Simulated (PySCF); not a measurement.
**GaH3Cl− ([GaClH3]-): B3LYP/STO-6G**

What is the vertical singlet–triplet gap of GaH3Cl− ([GaClH3]-) at B3LYP/STO-6G? Input form: a Python script.

Program for the calculation: PySCF 2.14.0.

12 further runs of the same task are left out: 6 that didn't finish, 6 set aside as unsound or not needed.

## 1. Starting point

GaH3Cl−: 5 atoms, total charge -1, spin state singlet. As SMILES, `[H][Ga-]([H])([H])[Cl]`. The shape comes from GFN2-xTB, which is rough for such elements, and wasn't checked as a minimum.

Bond lengths: Ga1–Cl2 2.091 Å, Ga1–H3 1.572 Å, Ga1–H4 1.573 Å, Ga1–H5 1.572 Å. Angles: Cl2–Ga1–H3 109.8°, Cl2–Ga1–H4 109.1°, Cl2–Ga1–H5 109.3°, H3–Ga1–H4 109.5°, H3–Ga1–H5 109.7°, H4–Ga1–H5 109.4°.

## 2. The energy at B3LYP/STO-6G

The input, calc.py:

```python
from pyscf import gto, dft

mol = gto.Mole()
mol.atom = [
    ('Ga', (0.002750, -0.000930, -0.104610)),
    ('Cl', (0.007540, -0.017830, 1.986020)),
    ('H', (1.480820, 0.011930, -0.640690)),
    ('H', (-0.748550, 1.287050, -0.607140)),
    ('H', (-0.742550, -1.280220, -0.633580)),
]
mol.basis = 'sto-6g'
mol.charge = -1
mol.verbose = 3
mol.max_memory = 1860
mol.build()

mf = dft.RKS(mol)
mf.xc = 'b3lyp'
mf.conv_tol = 1e-10
mf.grids.level = 5
mf.kernel()
if not mf.converged:
    mf = mf.newton().run(mf.mo_coeff, mf.mo_occ)

e_final = mf.e_tot
print('Final energy', e_final)
```

On the command line:

```sh
$ OMP_NUM_THREADS=1 python calc.py
```

The log of the run:

```text
converged SCF energy = -2374.47555371088
Final energy -2374.4755537108827
```

It took 6.6 s on 1 thread of Arm Neoverse V1, shared host; peak memory 0.24 GiB.

## 3. The triplet

The input, run.py:

```python
from pyscf import gto, dft

mol = gto.M(
    atom='''
Ga   0.002750  -0.000930  -0.104610
Cl   0.007540  -0.017830   1.986020
H    1.480820   0.011930  -0.640690
H   -0.748550   1.287050  -0.607140
H   -0.742550  -1.280220  -0.633580
''',
    max_memory=1860,
    basis='sto-6g',
    verbose=4,
    spin=2,
    charge=-1,
)

ks = dft.UKS(mol, xc='b3lyp')
ks.conv_tol = 1e-10
ks.grids.level = 5
ks.kernel()
if not ks.converged:
    ks = ks.newton().run(ks.mo_coeff, ks.mo_occ)

energy = ks.e_tot
print('E(%s) = %.9f' % ('B3LYP', energy))
```

On the command line:

```sh
$ OMP_NUM_THREADS=1 python run.py
```

The log of the run:

```text
PySCF version 2.14.0

[INPUT] num. atoms = 5
[INPUT] num. electrons = 52
[INPUT] charge = -1
[INPUT] spin (= nelec alpha-beta = 2S) = 2
[INPUT] symmetry False subgroup None
[INPUT] Mole.unit = angstrom
[INPUT] Symbol           X                Y                Z      unit          X                Y                Z       unit  Magmom
[INPUT]  1 Ga     0.002750000000  -0.000930000000  -0.104610000000 AA    0.005196746843  -0.001757445296  -0.197684249891 Bohr   0.0
[INPUT]  2 Cl     0.007540000000  -0.017830000000   1.986020000000 AA    0.014248534979  -0.033693816801   3.753033877909 Bohr   0.0
[INPUT]  3 H      1.480820000000   0.011930000000  -0.640690000000 AA    2.798344239778   0.022544432666  -1.210728630748 Bohr   0.0
[INPUT]  4 H     -0.748550000000   1.287050000000  -0.607140000000 AA   -1.414554490543   2.432172008621  -1.147328319268 Bohr   0.0
[INPUT]  5 H     -0.742550000000  -1.280220000000  -0.633580000000 AA   -1.403216133796  -2.419265179191  -1.197292678002 Bohr   0.0

nuclear repulsion = 174.280749204471
number of shells = 16
number of NR pGTOs = 180
number of NR cGTOs = 30
basis = sto-6g
ecp = {}

******** <class 'pyscf.dft.uks.UKS'> ********
method = UKS
initial guess = minao
damping factor = 0
level_shift factor = 0
DIIS = <class 'pyscf.scf.diis.CDIIS'>
diis_start_cycle = 1
diis_space = 8
diis_damp = 0
SCF conv_tol = 1e-10
SCF conv_tol_grad = None
SCF max_cycles = 50
direct_scf = True
direct_scf_tol = 1e-13
number electrons alpha = 27  beta = 25
XC library pyscf.dft.libxc version 7.0.0
    S. Lehtola, C. Steigemann, M. J.T. Oliveira, and M. A.L. Marques.,  SoftwareX 7, 1–5 (2018)
XC functionals = b3lyp
    P. J. Stephens, F. J. Devlin, C. F. Chabalowski, and M. J. Frisch.,  J. Phys. Chem. 98, 11623 (1994)
radial grids:
    Treutler-Ahlrichs [JCP 102, 346 (1995); DOI:10.1063/1.469408] (M4) radial grids

[... 13 lines left out ...]
[... the frontier-level lines of each cycle are left out ...]
[... 15 lines left out ...]
[... 11 lines left out ...]
[... 11 lines left out ...]
[... 11 lines left out ...]
[... 11 lines left out ...]
[... 11 lines left out ...]
[... 11 lines left out ...]
[... 11 lines left out ...]
[... 11 lines left out ...]
[... 5 lines left out ...]

cycle= 21 E= -2374.30502193035  delta_E= -3.48e-08  |g|= 2.82e-05  |ddm|= 0.00102


cycle= 22 E= -2374.30502195945  delta_E= -2.91e-08  |g|= 1.24e-05  |ddm|= 0.00148


cycle= 23 E= -2374.30502196402  delta_E= -4.57e-09  |g|= 5.77e-06  |ddm|= 0.000594


cycle= 24 E= -2374.30502196439  delta_E= -3.72e-10  |g|= 5.37e-06  |ddm|= 8.37e-05


cycle= 25 E= -2374.3050219647  delta_E= -3.11e-10  |g|= 5.12e-06  |ddm|= 4.73e-05


cycle= 26 E= -2374.30502196627  delta_E= -1.57e-09  |g|= 3.86e-06  |ddm|= 0.000276


cycle= 27 E= -2374.30502196807  delta_E= -1.79e-09  |g|= 1.32e-06  |ddm|= 0.000642


cycle= 28 E= -2374.30502196811  delta_E= -3.82e-11  |g|= 9.46e-07  |ddm|= 8.04e-05


Extra cycle  E= -2374.30502196811  delta_E= -5.46e-12  |g|= 9.06e-07  |ddm|= 5.83e-06
converged SCF energy = -2374.30502196811  <S^2> = 2.0033462  2S+1 = 3.00223
E(B3LYP) = -2374.305021968
```

Wall time 21 s (1 thread of Arm Neoverse V1, shared host); peak memory 0.25 GiB.

## 4. Outcome

Level: B3LYP/STO-6G.

```
                                                      quantity           value
                                         singlet: total energy  -2374.47555 Eh
                                          singlet: HOMO energy         6.12 eV
                                          singlet: LUMO energy        12.46 eV
singlet: HOMO–LUMO gap (to an unbound level, set by the basis)         6.34 eV
                                         triplet: total energy  -2374.30502 Eh
                   triplet: HOMO energy (highest over α and β)         9.46 eV
                                                 triplet: ⟨S²⟩           2.003
              vertical energy of the triplet above the singlet        4.640 eV
```

**Reading.** At this shape the triplet lies 4.64 eV (107 kcal/mol) above the singlet. For an anion a state so high probably lies above electron detachment. In a minimal basis such a difference can be off by several eV, whatever the method. Mulliken charges (singlet) run from -0.47 on Cl2 to -0.09 on Ga1. The HOMO (singlet) lies at positive energy, 6.12 eV; only total energies tell whether the electron is bound. The HOMO (triplet) lies at positive energy, 9.46 eV; only total energies tell whether the electron is bound.
